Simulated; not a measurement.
**HfWO6: a trial structure relaxed**

Aim: relax a trial structure of HfWO6 and see where it ends.

Computed with an electronic-structure code (DFT PBE, scalar-relativistic, plane waves, PAW, unless a step's input says otherwise).

1 further run of the same task is left out (set aside as unsound or not needed).

### 1 The structure to begin with

The structure is hexagonal, space group P-6m2 (No. 187). Conventional cell: a = 6.289 Å, b = 6.289 Å, c = 6.070 Å, α = 90.00°, β = 90.00°, γ = 120.00°. Around Hf (site symmetry -6m2) lie 6 O at 2.28 Å. W (site symmetry -6m2) is surrounded by 6 O at 2.49 Å. O (site symmetry m) is surrounded by 1 Hf at 2.28 Å and 1 W at 2.49 Å.

Coordinates:

```cif
data_structure
_symmetry_space_group_name_H-M 'P-6m2'
_symmetry_Int_Tables_number 187
_cell_length_a 6.2890
_cell_length_b 6.2890
_cell_length_c 6.0704
_cell_angle_alpha 90.000
_cell_angle_beta 90.000
_cell_angle_gamma 120.000
_cell_volume 207.93
loop_
_atom_site_label
_atom_site_type_symbol
_atom_site_symmetry_multiplicity
_atom_site_Wyckoff_symbol
_atom_site_fract_x
_atom_site_fract_y
_atom_site_fract_z
_atom_site_occupancy
Hf1 Hf 1 e 0.66667 0.33333 0.00000 1
W1 W 1 d 0.33333 0.66667 0.50000 1
O1 O 6 n 0.52652 0.05305 0.72062 1
```

Recipe of the guess: 6-connected net, bridging atoms on its edges, bridges bent (P-6m2, No. 187). Its size is a rough estimate.

### 2 Probe: one point on a coarse mesh

Contents of input.yaml:

```yaml
crystal:
  lattice:
    - [6.2889806, 0.0, 0.0]
    - [-3.1444903, 5.44641697, 0.0]
    - [0.0, 0.0, 6.07044317]
  atoms:
    - { symbol: Hf, position: [0.66666667, 0.33333333, 0.0] }
    - { symbol: W, position: [0.33333333, 0.66666667, 0.5] }
    - { symbol: O, position: [0.5265245, 0.053049, 0.72062413] }
    - { symbol: O, position: [0.5265245, 0.4734755, 0.72062413] }
    - { symbol: O, position: [0.946951, 0.4734755, 0.72062413] }
    - { symbol: O, position: [0.5265245, 0.053049, 0.27937587] }
    - { symbol: O, position: [0.5265245, 0.4734755, 0.27937587] }
    - { symbol: O, position: [0.946951, 0.4734755, 0.27937587] }
basis:
  ecutwfc: 420
kpoints:
  mp_grid: { grid: [3, 3, 4] }
hamiltonian:
  xc: pbe
scf:
  occupations: { method: gaussian, width: 0.1 }
  lower_state_search: "off"
output:
  forces: true
  stress: true
  eigenvalues: true
```

Started as:

```console
dft run input.yaml --threads 1 --pin off --max-ram 2560MiB --backend cpu --events-out ev --progress --plain --runs-dir out
```

What it wrote, shortened:

```text
[...]
SCF converged after 8 iterations
Free energy (F): -29495.898386 eV
[...]
E sigma→0 (E₀):  -29495.873383 eV
Entropy (-TS):   -0.050006 eV (-6.251 meV/atom)
Fermi energy:    0.720212 eV
[...]
--- Forces (eV/Å), atoms counted from 1 ---
  atom   1  Hf     0.00000000     0.00000000    -0.00000000
  atom   2  W     -0.00000000    -0.00000000    -0.00000000
  atom   3  O     -0.00000000    -2.49084263     0.18309856
  atom   4  O     -2.15713299     1.24542131     0.18309856
  atom   5  O      2.15713299     1.24542131     0.18309856
  atom   6  O     -0.00000000    -2.49084263    -0.18309856
  atom   7  O     -2.15713299     1.24542131    -0.18309856
  atom   8  O      2.15713299     1.24542131    -0.18309856
[...]
--- Stress (GPa, compression-positive) ---
      -22.026823      -0.000000       0.000000
       -0.000000     -22.026823      -0.000000
        0.000000      -0.000000     -27.606358
  P = ⅓ Tr σ = -23.8867 GPa (-238.867 kbar)
--- Band table (eV; the first three rows and the last of 9) ---
[...]
```

Run time: 7.7 s. Hardware: 1 thread of Intel Xeon at 2.70GHz, shared host; peak memory 0.46 GiB.

From the probe: pressure -23.9 GPa, largest force 2.50 eV/Å, gap on this mesh none (metal). A cheap, loose relaxation comes first.

[end of part 1 of 4]
